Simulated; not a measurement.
Molecular dynamics of KSbCl6

The input (input.yaml):

```yaml
crystal:
  lattice:
    - [6.136128, -3.235779, 0.0]
    - [6.136128, 3.235779, 0.0]
    - [-2.13233, 0.0, 11.99816]
  atoms:
    - { symbol: K, position: [0.03449981, 0.92972202, 0.75259923] }
    - { symbol: K, position: [0.85994523, -0.0431541, 0.31622989] }
    - { symbol: Sb, position: [0.41972301, -0.00344171, 0.49363953] }
    - { symbol: Sb, position: [0.09114355, 0.51413134, -0.00981236] }
    - { symbol: Cl, position: [0.43334674, 0.3302891, 0.57458493] }
    - { symbol: Cl, position: [0.46808485, 0.6212928, 0.4401886] }
    - { symbol: Cl, position: [0.83953972, 0.61286525, 0.80619752] }
    - { symbol: Cl, position: [0.29279779, 0.48699406, 0.17671238] }
    - { symbol: Cl, position: [0.36752312, 0.95719644, 0.69097249] }
    - { symbol: Cl, position: [0.38105032, 0.07348654, 0.2929778] }
    - { symbol: Cl, position: [0.44325458, 0.48513056, 0.93881326] }
    - { symbol: Cl, position: [0.80116392, 0.49578139, 0.07556593] }
    - { symbol: Cl, position: [0.27941165, 0.10087667, -0.03474842] }
    - { symbol: Cl, position: [0.92256878, 0.93159332, 1.00354688] }
    - { symbol: Cl, position: [0.86328727, 0.76175421, 0.53617832] }
    - { symbol: Cl, position: [-0.01293415, 0.23112985, 0.47864638] }
basis:
  ecutwfc: 420.0
kpoints:
  mp_grid: { grid: [2, 2, 1] }
hamiltonian:
  xc: pbe
scf:
  occupations: { method: fermi_dirac, width: 0.05 }
  lower_state_search: "off"
  max_iter: 67
md:
  timestep: 2
  n_steps: 200
  ensemble: nvt_langevin
  temperature: 1560.0
  initial_velocities: maxwell_boltzmann
  seed: 943684
  friction: 0.5
```

Run as:

```bash
$ dft run input.yaml --threads 1 --pin off --max-ram 3072MiB --backend cpu --events-out ev --progress --plain --runs-dir out
```

It goes on from the last frame of an earlier run, with new velocities.

Output, in part (step lines):

```
md step     0: t =     0.00 fs  T =  1462.5 K  F+E_penalty+E_count = -29012.82285962 eV  E_kin = 3.024684 eV  (9 SCF iters)
md step     1: t =     2.00 fs  T =  1219.5 K  F+E_penalty+E_count = -29012.81333308 eV  E_kin = 2.522171 eV  (8 SCF iters)
md step     2: t =     4.00 fs  T =  1729.1 K  F+E_penalty+E_count = -29012.85005684 eV  E_kin = 3.576040 eV  (8 SCF iters)
md step     3: t =     6.00 fs  T =  1452.6 K  F+E_penalty+E_count = -29012.87627928 eV  E_kin = 3.004307 eV  (8 SCF iters)
md step     4: t =     8.00 fs  T =  1667.5 K  F+E_penalty+E_count = -29012.87435005 eV  E_kin = 3.448751 eV  (8 SCF iters)
md step     5: t =    10.00 fs  T =  1353.4 K  F+E_penalty+E_count = -29012.89664719 eV  E_kin = 2.798946 eV  (8 SCF iters)
md step     6: t =    12.00 fs  T =  1681.4 K  F+E_penalty+E_count = -29012.94968997 eV  E_kin = 3.477306 eV  (8 SCF iters)
md step     7: t =    14.00 fs  T =  1687.0 K  F+E_penalty+E_count = -29012.96839893 eV  E_kin = 3.489020 eV  (8 SCF iters)
[... lines left out ...]
md step   199: t =   398.00 fs  T =  1924.5 K  F+E_penalty+E_count = -29012.64332131 eV  E_kin = 3.980229 eV  (8 SCF iters)
md step   200: t =   400.00 fs  T =  1873.5 K  F+E_penalty+E_count = -29012.66949672 eV  E_kin = 3.874596 eV  (8 SCF iters)
```

The steps, from the saved trajectory:

```csv
time (fs),T (K),potential energy less start (eV)
0.0,1462,0.000
12.0,1681,-0.127
24.0,1294,-0.207
36.0,1167,-0.139
48.0,2097,-0.230
60.0,1393,0.006
72.0,1764,0.197
84.0,1479,0.334
96.0,1305,0.449
108.0,1636,0.592
120.0,1822,1.018
132.0,1404,1.059
144.0,1607,1.487
156.0,795,1.155
168.0,1634,0.904
180.0,1464,0.918
192.0,1142,1.203
204.0,1238,1.089
216.0,1802,0.945
228.0,1725,0.886
240.0,1681,0.786
252.0,1353,0.564
264.0,1864,0.523
276.0,1921,0.567
288.0,1792,0.768
300.0,1338,0.750
312.0,1461,0.670
324.0,1714,0.565
336.0,989,0.400
348.0,1803,0.352
360.0,1165,0.405
372.0,1135,0.176
384.0,1537,0.374
396.0,1547,0.240
```

All steps were run. A run of 0.4 ps of so small a system gives no equilibrium averages. The friction is so strong that the motion is overdamped, so the time scale means little. Limits of this set-up: coarse k mesh.

Mean squared displacements from the first frame to the last, about the centre of mass: K 0.01 Å², Sb 0.06 Å², Cl 0.12 Å².

Last frame:

```xyz
16
Lattice="6.1361 -3.2358 0.0000 6.1361 3.2358 0.0000 -2.1323 0.0000 11.9982" Properties=species:S:1:pos:R:3
K 4.339 2.974 9.073
K 4.254 -2.796 3.742
Sb 1.400 -1.469 6.152
Sb 3.697 1.526 -0.315
Cl 3.492 -0.500 6.781
Cl 5.554 0.854 5.545
Cl 6.955 -0.818 9.655
Cl 4.313 0.624 2.189
Cl 7.004 1.762 8.466
Cl 1.798 -1.069 3.606
Cl 3.365 -0.109 10.994
Cl 8.020 -0.736 0.884
Cl 2.144 -0.423 -0.784
Cl 8.997 0.204 11.986
Cl 8.715 -0.176 6.240
Cl 0.488 0.788 6.021
```

The run took 30 min on 1 thread of Arm Neoverse V1, with other jobs on the host, peak memory 0.77 GiB.
